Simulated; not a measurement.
**P3C2: what a guessed cell relaxes into**

The task: take a trial cell of P3C2 to zero force and stress.

Method: DFT PBE, scalar-relativistic, plane waves, PAW.

### Step 1. Starting point

The structure is trigonal, space group P-3m1 (No. 164). The conventional cell has a = 4.224 Å, b = 4.224 Å, c = 5.152 Å, α = 90.00°, β = 90.00°, γ = 120.00°. Around P (site symmetry -3m) lie 6 C at 2.58 Å. P (site symmetry 3m) is surrounded by 5 C at 2.51 to 2.64 Å. C (site symmetry 3m) has 8 P at 2.51 to 2.64 Å as nearest neighbours.

As a file:

```cif
data_structure
_symmetry_space_group_name_H-M 'P-3m1'
_symmetry_Int_Tables_number 164
_cell_length_a 4.2240
_cell_length_b 4.2240
_cell_length_c 5.1516
_cell_angle_alpha 90.000
_cell_angle_beta 90.000
_cell_angle_gamma 120.000
_cell_volume 79.60
loop_
_atom_site_label
_atom_site_type_symbol
_atom_site_symmetry_multiplicity
_atom_site_Wyckoff_symbol
_atom_site_fract_x
_atom_site_fract_y
_atom_site_fract_z
_atom_site_occupancy
P1 P 1 a 0.00000 0.00000 0.00000 1
P2 P 2 d 0.66667 0.33333 0.34967 1
C1 C 2 d 0.66667 0.33333 0.83717 1
```

A structure generator made this guess: species swapped into a database cell of In3Pt2 (P-3m1, No. 164), with P on the In sites and C on the Pt sites. The dimensions are guesses.

### Step 2. A first look at the guess

Contents of input.yaml:

```yaml
crystal:
  lattice:
    - [4.2239688, 0.0, 0.0]
    - [-2.1119844, 3.65806428, 0.0]
    - [0.0, 0.0, 5.15159923]
  atoms:
    - { symbol: P, position: [0.0, 0.0, 0.0] }
    - { symbol: P, position: [0.66666667, 0.33333333, 0.34967417] }
    - { symbol: P, position: [0.33333333, 0.66666667, 0.65032583] }
    - { symbol: C, position: [0.66666667, 0.33333333, 0.83717036] }
    - { symbol: C, position: [0.33333333, 0.66666667, 0.16282964] }
basis:
  ecutwfc: 420
kpoints:
  mp_grid: { grid: [6, 6, 4] }
hamiltonian:
  xc: pbe
scf:
  occupations: { method: gaussian, width: 0.1 }
  lower_state_search: "off"
output:
  forces: true
  stress: true
  eigenvalues: true
```

On the command line:

```sh
dft run input.yaml --threads 1 --pin off --max-ram 2560MiB --backend cpu --events-out ev --progress --plain --runs-dir out
```

Output (excerpt; [...] marks lines left out):

```text
[...]
SCF converged after 7 iterations
Free energy (F): -2757.075861 eV
[...]
E sigma→0 (E₀):  -2757.070834 eV
Entropy (-TS):   -0.010055 eV (-2.011 meV/atom)
Fermi energy:    6.569556 eV
[...]
--- Forces (eV/Å), atoms counted from 1 ---
  atom   1  P     -0.00000000     0.00000000     0.00000000
  atom   2  P     -0.00000000     0.00000000     0.23766196
  atom   3  P      0.00000000    -0.00000000    -0.23766196
  atom   4  C      0.00000000     0.00000000    -1.23270606
  atom   5  C      0.00000000    -0.00000000     1.23270606
[...]
--- Stress (GPa, compression-positive) ---
      -18.999297       0.000000      -0.000000
        0.000000     -18.999297       0.000000
       -0.000000       0.000000     -20.579361
  P = ⅓ Tr σ = -19.5260 GPa (-195.260 kbar)
--- Band table (eV; the first three rows and the last of 24) ---
  k-point 0: bands = ["-7.6482", "-3.1112", "-2.9321", "-0.9605", "0.9679", "2.9749", "2.9749", "3.8294", "3.8294", "4.1547", "4.6547", "6.3459", "6.3459", "7.2144", "7.3642", "7.3642", "10.0344"]
[...]
```

It took 5.6 s on 1 thread of Intel Xeon at 2.50GHz (Skylake/Cascade Lake), shared host; peak memory 0.35 GiB.

From the probe: pressure -19.5 GPa, largest force 1.23 eV/Å, gap on this mesh none (metal). A guess like this is first relaxed loosely on the coarse mesh.

### Step 3. Spin check on a coarse mesh

input.yaml, as its differences from that of step 2:

```diff
@@ -9,4 +9,4 @@
     - { symbol: P, position: [0.33333333, 0.66666667, 0.65032583] }
-    - { symbol: C, position: [0.66666667, 0.33333333, 0.83717036] }
-    - { symbol: C, position: [0.33333333, 0.66666667, 0.16282964] }
+    - { symbol: C, position: [0.66666667, 0.33333333, 0.83717036], spin: 1.0 }
+    - { symbol: C, position: [0.33333333, 0.66666667, 0.16282964], spin: 1.0 }
 basis:
@@ -24 +24,4 @@
   eigenvalues: true
+  populations: true
+magnetization:
+  spin_polarized: true
```

On the command line:

```sh
dft run input.yaml --threads 1 --pin off --max-ram 2560MiB --backend cpu --events-out ev --progress --plain --runs-dir out
```

Output (excerpt; [...] marks lines left out):

```text
[...]
SCF converged after 17 iterations
Magnetization: 0.0000 μB (11.5000 up, 11.5000 down)
Absolute magnetization: 0.0000 μB (∫|ρ↑−ρ↓|, with the PAW one-centre terms)
Spin contamination: 0.0000 ħ² per cell (⟨S²⟩ above its minimum at these occupations)
[...]
  k-point 0 ↑: bands = ["-7.6482", "-3.1112", "-2.9321", "-0.9605", "0.9679", "2.9749", "2.9749", "3.8294", "3.8294", "4.1547", "4.6547", "6.3459", "6.3459", "7.2144", "7.3642", "7.3642", "10.0344", "10.3436"]
[...]
--- Löwdin populations: 5 sites ---
  site symbol       q [e]    m [muB]
     0      P      4.6477     0.0000
     1      P      4.6472     0.0000
     2      P      4.6472     0.0000
     3      C      4.4216    -0.0000
     4      C      4.4216    -0.0000
  spilling = 0.009342 (of n_electrons = 23.000000)
```

Wall time 21 s (1 thread of Intel Xeon at 2.50GHz (Skylake/Cascade Lake), shared host); peak memory 0.38 GiB.

By site:

```csv
atom,Löwdin electrons
P1,4.65
P2,4.65
P3,4.65
C4,4.42
C5,4.42
```

The Löwdin counts miss 0.21 of the 23 electrons, which the atomic orbitals do not span, so they are no charges.

The same cell is solved with trial moments on C. The largest site moment that stays is 0.00 μB and the cell's total 0.00 μB. The workflow keeps spin only above 0.25 μB on a site, so the next run goes without spin.

### Step 4. A loose first relaxation

input.yaml, as its differences from that of step 3:

```diff
@@ -9,4 +9,4 @@
     - { symbol: P, position: [0.33333333, 0.66666667, 0.65032583] }
-    - { symbol: C, position: [0.66666667, 0.33333333, 0.83717036], spin: 1.0 }
-    - { symbol: C, position: [0.33333333, 0.66666667, 0.16282964], spin: 1.0 }
+    - { symbol: C, position: [0.66666667, 0.33333333, 0.83717036] }
+    - { symbol: C, position: [0.33333333, 0.66666667, 0.16282964] }
 basis:
@@ -24,4 +24,6 @@
   eigenvalues: true
-  populations: true
-magnetization:
-  spin_polarized: true
+relax:
+  adjacent_minimum: "off"
+  f_tol: 0.04
+  max_steps: 70
+  cell: { stress_tol: 0.4 }
```

On the command line:

```sh
dft run input.yaml --threads 1 --pin off --max-ram 2560MiB --backend cpu --events-out ev --progress --plain --runs-dir out
```

Output:

```text
Warning: RAYON_NUM_THREADS=1 ignored (pool sized by the plan → 1); use --threads N
Engine: dft, x86_64-unknown-linux-gnu
Pseudopotentials: kind: paw
Pseudopotential: P, paw, valence charge 5, recommended cutoff 420 eV (normal), P.paw
Pseudopotential: C, paw, valence charge 4, recommended cutoff 420 eV (normal), C.paw
Functional definition: PBE
  parameter kappa = 0.804
  parameter beta = 0.06672455060314922
  exchange = pbe_x(kappa = kappa, mu = beta*pi^2/3)
  correlation = pbe_c(beta = beta)
Crystal: 5 atoms, lattice volume = 79.600 Å³
Basis set: ecut = 420 eV, 1535 PW (Γ), exchange–correlation on 60×60×72 points (8 copies of the dense FFT grid, shifted against one another)
Bands: 17, of which v1, the nominal top of the filled ones, is band 12 counted from 1 (11 counted from 0)
Symmetry: 12 space group operations
Space group: P-3m1 (ITA 164), of the structure as read, at distance tolerance 4.3e-5 Å
k-points: 24 of 144
Non-local potential: P, projectors of the file, l = 0: 2, l = 1: 2, l = 2: 2
Non-local potential: C, projectors of the file, l = 0: 2, l = 1: 2, l = 2: 1
PAW form: soft (Blöchl's): semilocal exchange-correlation on the pseudo side does not see the compensation charge
PAW one-centre angular grid: P, 110 points (default); XC on 64 Gauss nodes
PAW one-centre angular grid: C, 110 points (default); XC on 64 Gauss nodes
Initial density: superposition of atomic densities (neutral atoms: chi_scale 0, normalization atom), corrected by the library's trained network
Initial wavefunctions: pseudopotential atomic-orbital guess
Functional: x = pbe(κ = 0.804, μ = 0.2195149727645171), c = pbe(β = 0.06672455060314922)
SCF iter   1: F=—  HF=-2757.089379 eV  |F-HF|=—  |Δ(HF+E_count)|=         —  Δρ=7.10e-3  dr2=7.67e-2  ethr=1.77e-3  ⟨swp⟩=7.8  Hψ=2597  notcnv=0
preconditioner: auto → Kerker (q_TF=auto, 2.218 Å⁻¹)  [metal: Δε(μ)=0.046 eV  Ē_g=7.459 eV  σ=0.100 eV  W_gap=0.25  n_scr=20 (ndim 8)  ℏωp=20.0 eV  f_vac=0.000  D(μ)=1.86/eV (n_scr^D=8)]
SCF iter   2: F=—  HF=-2757.078294 eV  |F-HF|=—  |Δ(HF+E_count)|=   1.11e-2  Δρ=3.23e-3  dr2=1.63e-2  ethr=3.34e-4  ⟨swp⟩=1.7  Hψ=633  notcnv=0  defer=1
SCF iter   3: F=—  HF=-2757.075811 eV  |F-HF|=—  |Δ(HF+E_count)|=   2.48e-3  Δρ=4.32e-4  dr2=1.38e-4  ethr=7.10e-5  ⟨swp⟩=2.5  Hψ=563  notcnv=0  defer=1
SCF iter   4: F=—  HF=-2757.075842 eV  |F-HF|=—  |Δ(HF+E_count)|=   3.11e-5  Δρ=7.20e-5  dr2=7.10e-6  ethr=6.02e-7  ⟨swp⟩=2.5  Hψ=701  notcnv=0  defer=1
SCF iter   5: F=—  HF=-2757.075860 eV  |F-HF|=—  |Δ(HF+E_count)|=   1.78e-5  Δρ=3.05e-5  dr2=1.43e-6  ethr=3.08e-8  ⟨swp⟩=2.4  Hψ=578  notcnv=0  defer=1
SCF iter   6: F=—  HF=-2757.075861 eV  |F-HF|=—  |Δ(HF+E_count)|=   1.32e-6  Δρ=8.78e-6  dr2=1.21e-7  ethr=6.22e-9  ⟨swp⟩=2.2  Hψ=642  notcnv=0  defer=1
SCF iter   7: F=-2757.075861 eV  HF=-2757.075861 eV  |F-HF|=1.97e-9  |Δ(HF+E_count)|=   5.99e-8  Δρ=2.55e-6  dr2=6.95e-9  ethr=4.35e-10  ⟨swp⟩=8.8  Hψ=2114  notcnv=0
SCF 1 converged in 7 iterations: F = -2757.075861 eV  dr2 = 6.95e-9
relax step   1: F+E_penalty+E_count = -2757.07586133 eV  Δ(F+E_penalty+E_count) = +0.000e0 eV  max|allowed force component| = 1.233e0 eV/Å  Δτ_max = 0.0000 Å  P = -19.526 GPa  Ω = 79.600 Å³  (7 SCF iters, dr2 threshold 1.00e-7 eV, accepted)
[... from here on, the SCF cycles and remarks between the steps are left out, and one step in 2 is shown ...]
relax step   2: F+E_penalty+E_count = -2758.59066346 eV  Δ(F+E_penalty+E_count) = -1.515e0 eV  max|allowed force component| = 1.865e0 eV/Å  Δτ_max = 0.1030 Å  P = -13.817 GPa  Ω = 68.505 Å³  energy of the carried Pulay correction = +9.274e-3 eV  (6 SCF iters, dr2 threshold 5.00e-7 eV, accepted)
relax step   4: F+E_penalty+E_count = -2760.06890096 eV  Δ(F+E_penalty+E_count) = -3.003e-1 eV  max|allowed force component| = 2.165e0 eV/Å  Δτ_max = 0.1951 Å  P = +3.972 GPa  Ω = 58.333 Å³  energy of the carried Pulay correction = +1.909e-2 eV  (6 SCF iters, dr2 threshold 5.00e-7 eV, accepted)
relax step   6: F+E_penalty+E_count = -2760.67317113 eV  Δ(F+E_penalty+E_count) = -3.591e-1 eV  max|allowed force component| = 9.252e-1 eV/Å  Δτ_max = 0.1950 Å  P = -1.227 GPa  Ω = 57.390 Å³  energy of the carried Pulay correction = +2.008e-2 eV  (6 SCF iters, dr2 threshold 5.00e-7 eV, accepted)
relax step   8: F+E_penalty+E_count = -2761.36660487 eV  Δ(F+E_penalty+E_count) = -3.227e-1 eV  max|allowed force component| = 9.652e-1 eV/Å  Δτ_max = 0.1950 Å  P = -0.798 GPa  Ω = 57.241 Å³  energy of the carried Pulay correction = +2.023e-2 eV  (6 SCF iters, dr2 threshold 5.00e-7 eV, accepted)
relax step  10: F+E_penalty+E_count = -2761.78279193 eV  Δ(F+E_penalty+E_count) = -1.810e-1 eV  max|allowed force component| = 3.395e-1 eV/Å  Δτ_max = 0.0933 Å  P = +1.706 GPa  Ω = 55.359 Å³  energy of the carried Pulay correction = +2.224e-2 eV  (6 SCF iters, dr2 threshold 5.00e-7 eV, accepted)
relax step  12: F+E_penalty+E_count = -2762.10439336 eV  Δ(F+E_penalty+E_count) = -1.826e-1 eV  max|allowed force component| = 2.314e-1 eV/Å  Δτ_max = 0.0293 Å  P = +2.282 GPa  Ω = 54.501 Å³  energy of the carried Pulay correction = +2.318e-2 eV  (6 SCF iters, dr2 threshold 5.00e-7 eV, accepted)
relax step  14: F+E_penalty+E_count = -2762.74065203 eV  Δ(F+E_penalty+E_count) = -3.319e-1 eV  max|allowed force component| = 1.214e-1 eV/Å  Δτ_max = 0.0488 Å  P = +7.592 GPa  Ω = 53.401 Å³  energy of the carried Pulay correction = +2.440e-2 eV  (6 SCF iters, dr2 threshold 5.00e-7 eV, accepted)
relax step  16: F+E_penalty+E_count = -2763.04933570 eV  Δ(F+E_penalty+E_count) = -8.489e-2 eV  max|allowed force component| = 3.596e-1 eV/Å  Δτ_max = 0.0273 Å  P = +1.797 GPa  Ω = 55.722 Å³  energy of the carried Pulay correction = +2.185e-2 eV  (6 SCF iters, dr2 threshold 5.00e-7 eV, accepted)
relax step  18: F+E_penalty+E_count = -2763.06130877 eV  Δ(F+E_penalty+E_count) = -1.197e-2 eV  max|allowed force component| = 1.903e-1 eV/Å  Δτ_max = 0.0140 Å  P = +0.688 GPa  Ω = 56.003 Å³  energy of the carried Pulay correction = +2.155e-2 eV  (8 SCF iters, accepted)
relax step  20: F+E_penalty+E_count = -2763.75854988 eV  Δ(F+E_penalty+E_count) = -5.283e-1 eV  max|allowed force component| = 5.870e-1 eV/Å  Δτ_max = 0.1470 Å  P = +0.830 GPa  Ω = 53.831 Å³  energy of the carried Pulay correction = +2.392e-2 eV  (7 SCF iters, dr2 threshold 5.00e-7 eV, accepted)
relax step  22: F+E_penalty+E_count = -2763.85806023 eV  Δ(F+E_penalty+E_count) = -9.951e-2 eV  max|allowed force component| = 9.376e-2 eV/Å  Δτ_max = 0.0467 Å  P = +1.710 GPa  Ω = 54.163 Å³  energy of the carried Pulay correction = +2.355e-2 eV  (7 SCF iters, accepted)
relax step  24: F+E_penalty+E_count = -2763.89372714 eV  Δ(F+E_penalty+E_count) = -9.761e-3 eV  max|allowed force component| = 8.689e-2 eV/Å  Δτ_max = 0.0120 Å  P = +0.106 GPa  Ω = 55.279 Å³  energy of the carried Pulay correction = +2.233e-2 eV  (6 SCF iters, dr2 threshold 5.00e-7 eV, accepted)
relax step  26: F+E_penalty+E_count = -2763.89466265 eV  Δ(F+E_penalty+E_count) = -9.355e-4 eV  max|allowed force component| = 9.105e-3 eV/Å  Δτ_max = 0.0069 Å  P = -0.040 GPa  Ω = 55.379 Å³  energy of the carried Pulay correction = +2.222e-2 eV  (6 SCF iters, accepted)
relax step  28: F+E_penalty+E_count = -2764.38300223 eV  Δ(F+E_penalty+E_count) = -6.909e-2 eV  max|allowed force component| = 1.149e-1 eV/Å  Δτ_max = 0.0036 Å  P = +3.961 GPa  Ω = 56.019 Å³  energy of the carried Pulay correction = -9.940e-4 eV  (6 SCF iters, dr2 threshold 5.00e-7 eV, accepted)
relax step  30: F+E_penalty+E_count = -2764.55549942 eV  Δ(F+E_penalty+E_count) = -8.828e-2 eV  max|allowed force component| = 1.959e-1 eV/Å  Δτ_max = 0.0104 Å  P = +0.790 GPa  Ω = 58.998 Å³  energy of the carried Pulay correction = -5.253e-3 eV  (6 SCF iters, dr2 threshold 5.00e-7 eV, accepted)
relax step  32: F+E_penalty+E_count = -2764.80787509 eV  Δ(F+E_penalty+E_count) = -1.026e-1 eV  max|allowed force component| = 1.873e-1 eV/Å  Δτ_max = 0.0103 Å  P = +5.490 GPa  Ω = 60.278 Å³  energy of the carried Pulay correction = -7.556e-3 eV  (6 SCF iters, dr2 threshold 5.00e-7 eV, accepted)
relax step  34: F+E_penalty+E_count = -2764.88655833 eV  Δ(F+E_penalty+E_count) = -4.537e-2 eV  max|allowed force component| = 4.538e-1 eV/Å  Δτ_max = 0.0255 Å  P = +2.338 GPa  Ω = 63.815 Å³  energy of the carried Pulay correction = -1.232e-2 eV  (7 SCF iters, dr2 threshold 5.00e-7 eV, accepted)
relax step  36: F+E_penalty+E_count = -2764.79062248 eV  Δ(F+E_penalty+E_count) = +1.149e-1 eV  max|allowed force component| = 7.715e-1 eV/Å  Δτ_max = 0.1514 Å  P = +2.353 GPa  Ω = 65.373 Å³  energy of the carried Pulay correction = -1.413e-2 eV  (7 SCF iters, dr2 threshold 5.00e-7 eV, rejected (line search))
relax step  38: F+E_penalty+E_count = -2765.02215113 eV  Δ(F+E_penalty+E_count) = -1.044e-1 eV  max|allowed force component| = 1.821e-2 eV/Å  Δτ_max = 0.0000 Å  P = +1.156 GPa  Ω = 64.931 Å³  stress off target by 3.22e0 GPa  SCF on the basis re-selected at this cell (its energy is not comparable with the rows above)  (6 SCF iters)
relax step  40: F+E_penalty+E_count = -2765.04654377 eV  Δ(F+E_penalty+E_count) = -1.087e-2 eV  max|allowed force component| = 1.472e-2 eV/Å  Δτ_max = 0.0239 Å  P = +0.228 GPa  Ω = 67.264 Å³  energy of the carried Pulay correction = -3.120e-3 eV  (7 SCF iters, dr2 threshold 5.00e-7 eV, accepted)
relax step  42: F+E_penalty+E_count = -2765.04974046 eV  Δ(F+E_penalty+E_count) = +9.909e-5 eV  max|allowed force component| = 3.440e-3 eV/Å  Δτ_max = 0.0184 Å  P = +0.024 GPa  Ω = 69.205 Å³  energy of the carried Pulay correction = -6.400e-3 eV  (8 SCF iters, accepted)
relax step  43: F+E_penalty+E_count = -2765.05903330 eV  Δ(F+E_penalty+E_count) = -9.293e-3 eV  max|allowed force component| = 1.531e-3 eV/Å  Δτ_max = 0.0000 Å  P = +0.087 GPa  Ω = 69.205 Å³  stress off target by 3.30e-1 GPa  SCF on the basis re-selected at this cell (its energy is not comparable with the rows above)  (6 SCF iters)
[... 1 line left out ...]
SCF converged after 6 iterations
Free energy (F): -2765.059033 eV
Harris-Foulkes:  -2765.059033 eV  (|F-HF|=1.32e-10)
Internal energy: -2765.040532 eV  (E = F + TS)
E sigma→0 (E₀):  -2765.049783 eV
Entropy (-TS):   -0.018501 eV (-3.700 meV/atom)
Fermi energy:    8.388909 eV
--- Per-component energies (eV) ---
  E_band       = 13.535938
  E_kinetic    = 394.051386
  E_local      = -527.207871  (includes V_loc(G=0)·N_el)
  E_nonlocal   = 153.557539
  E_hartree    = 165.333553
  E_xc         = -281.301994
  E_vxc        = -302.460552  (∫ρ·V_xc dr)
  E_paw        = -1905.668388  (= ΣΔE_a)
  E_vpaw       = -35.071723  (= ΣTr[D̂ρ^β])
  E_aug_tail   = 0.000025  (compensation charges beyond the density's cutoff)
  E_ewald      = -763.804782
  E_smearing   = -0.018501  (= −TS)
  E_closure    = -0.000000  (closes the sum)
  Σ components = -2765.059033   (vs F -2765.059033, Δ=0.00e0)
--- Forces (eV/Å), atoms counted from 1 ---
  atom   1  P      0.00000000     0.00000000     0.00000000
  atom   2  P      0.00000000     0.00000000    -0.00129849
  atom   3  P     -0.00000000    -0.00000000     0.00129849
  atom   4  C      0.00000000     0.00000000     0.00153064
  atom   5  C     -0.00000000    -0.00000000    -0.00153064
  max |Σ_I F_I| component: 3.70e-17 eV/Å
--- Stress (GPa, compression-positive) ---
       -0.034510      -0.000000       0.000000
       -0.000000      -0.034510      -0.000000
        0.000000      -0.000000       0.329935
  P = ⅓ Tr σ = 0.0870 GPa (0.870 kbar)
--- Band table (eV; the first three rows and the last of 24) ---
  k-point 0: bands = ["-10.1933", "-10.1102", "-4.6569", "0.1367", "1.5958", "4.7673", "4.7673", "4.7784", "4.7784", "6.2621", "9.1980", "12.0528", "12.0528", "12.1454", "12.3915", "12.3915", "13.4783"]
  k-point 1: bands = ["-10.1821", "-10.1220", "-4.6488", "-0.0057", "1.8519", "4.7681", "4.7681", "4.7779", "4.7779", "5.8991", "9.6276", "12.0573", "12.0573", "12.0600", "12.3843", "12.3843", "13.4818"]
  k-point 2: bands = ["-10.1616", "-10.1432", "-4.6406", "-0.1216", "2.0989", "4.7687", "4.7687", "4.7772", "4.7772", "5.5655", "10.0543", "11.9356", "12.0619", "12.0619", "12.3768", "12.3768", "13.4853"]
  k-point 23: bands = ["-4.9868", "-4.9868", "-3.8810", "-3.8810", "-1.3053", "-1.0640", "0.6348", "3.8470", "3.8470", "5.9299", "5.9299", "7.1943", "7.5797", "7.5797", "12.0986", "14.3534", "14.7765"]
--- Relaxed structure (40 steps of the walk, 36 accepted, 3 SCFs on fresh bases) ---
  F+E_penalty+E_count = -2765.05903330 eV   max|allowed force component| = 1.531e-3 eV/Å   (the final SCF, on the basis selected at the relaxed cell)
  cell:  # Å, volume = 69.2052 Å³
    - [2.8889044487410063, 2.4553271132099112e-32, -3.259060635505838e-32]
    - [-1.4444522243705031, 2.5018646417155908, 2.977963659720061e-32]
    - [-3.9747865261765086e-32, 1.898979249449898e-32, 9.575058635397065]
  atoms:
    - { symbol: P, position: [-9.108202030482246e-34, 1.0371829735978398e-33, 1.2290825440074745e-18] }
    - { symbol: P, position: [0.6666666666666667, 0.33333333333333337, 0.25757542725005805] }
    - { symbol: P, position: [0.33333333333333337, 0.6666666666666667, 0.742424572749942] }
    - { symbol: C, position: [0.6666666666666667, 0.33333333333333337, 0.6840414230768517] }
    - { symbol: C, position: [0.33333333333333337, 0.6666666666666667, 0.31595857692314866] }
```

Wall time 3.8 min (1 thread of Intel Xeon at 2.50GHz (Skylake/Cascade Lake), shared host); peak memory 0.37 GiB.

The steps of the relaxation:

| step | energy from step 1 (eV/cell) | largest force component (eV/Å) | pressure (GPa) | volume (Å³) |
| --- | --- | --- | --- | --- |
| 1 | 0.0000 | 1.2327 | -19.53 | 79.60 |
| 2 | -1.5148 | 1.8646 | -13.82 | 68.51 |
| 3 | -2.6927 | 1.6495 | -5.99 | 61.69 |
| 4 | -2.9930 | 2.1647 | 3.97 | 58.33 |
| 5 | -3.2382 | 0.9637 | 0.29 | 58.64 |
| 6 | -3.5973 | 0.9252 | -1.23 | 57.39 |
| 7 | -3.9680 | 1.2771 | 0.04 | 56.27 |
| 8 | -4.2907 | 0.9652 | -0.80 | 57.24 |
| 9 | -4.5259 | 0.5091 | 0.70 | 56.11 |
| 10 | -4.7069 | 0.3395 | 1.71 | 55.36 |
| 11 | -4.8460 | 0.1935 | -0.90 | 55.79 |
| 12 | -5.0285 | 0.2314 | 2.28 | 54.50 |
| 13 | -5.3329 | 0.3702 | 4.45 | 53.86 |
| 14 | -5.6648 | 0.1214 | 7.59 | 53.40 |
| 15 | -5.8886 | 0.0668 | 2.38 | 55.37 |
| 16 | -5.9735 | 0.3596 | 1.80 | 55.72 |
| 17 | -5.5019 | 2.0761 | -8.37 | 62.80 |
| 18 | -5.9854 | 0.1903 | 0.69 | 56.00 |
| 19 | -6.1544 | 0.8969 | -2.32 | 55.71 |
| 20 | -6.6827 | 0.5870 | 0.83 | 53.83 |
| 21 | -6.6510 | 0.9211 | 9.89 | 52.94 |
| 22 | -6.7822 | 0.0938 | 1.71 | 54.16 |
| 23 | -6.8081 | 0.0519 | 1.18 | 54.71 |
| 24 | -6.8179 | 0.0869 | 0.11 | 55.28 |
| 25 | -6.8172 | 0.0548 | -0.81 | 55.66 |
| 26 | -6.8188 | 0.0091 | -0.04 | 55.38 |
| 27 | -7.2381 | 0.1337 | 4.36 | 55.38 |
| 28 | -7.3071 | 0.1149 | 3.96 | 56.02 |
| 29 | -7.3914 | 0.0509 | 2.87 | 57.27 |
| 30 | -7.4796 | 0.1959 | 0.79 | 59.00 |
| 31 | -7.6294 | 0.0578 | 2.70 | 59.53 |
| 32 | -7.7320 | 0.1873 | 5.49 | 60.28 |
| 33 | -7.7653 | 0.3619 | -3.85 | 64.14 |
| 34 | -7.8107 | 0.4538 | 2.34 | 63.81 |
| 35 | -7.8296 | 0.2373 | 1.12 | 63.99 |
| 36 | -7.7148 | 0.7715 | 2.35 | 65.37 |
| 37 | -7.8419 | 0.0137 | -0.29 | 64.93 |
| 38 | -7.9463 | 0.0182 | 1.16 | 64.93 |
| 39 | -7.9598 | 0.0088 | 0.64 | 65.89 |
| 40 | -7.9707 | 0.0147 | 0.23 | 67.26 |
| 41 | -7.9740 | 0.0108 | 0.08 | 68.44 |
| 42 | -7.9739 | 0.0034 | 0.02 | 69.21 |
| 43 | -7.9832 | 0.0015 | 0.09 | 69.21 |

Step 1 is the start. Steps 27, 38, 43 each repeat the geometry before them on a plane-wave basis chosen anew, so the energy can jump there without any move. Steps 17, 21, 25, 36 were tried and not accepted.

|  | before | after | change |
| --- | --- | --- | --- |
| a (Å) | 4.224 | 2.889 | -31.6 % |
| b (Å) | 4.224 | 2.889 | -31.6 % |
| c (Å) | 5.152 | 9.575 | +85.9 % |
| volume (Å³/atom) | 15.92 | 13.84 | -13.1 % |
| shortest distance (Å) | 2.511 | 1.759 | -30.0 % |
| space group (0.01 Å) | P-3m1 | P-3m1 | same |

Forces and stress were held to the start's 12 operations: a distortion of lower symmetry was not tested.

(Part 1 of 2 ends here.)
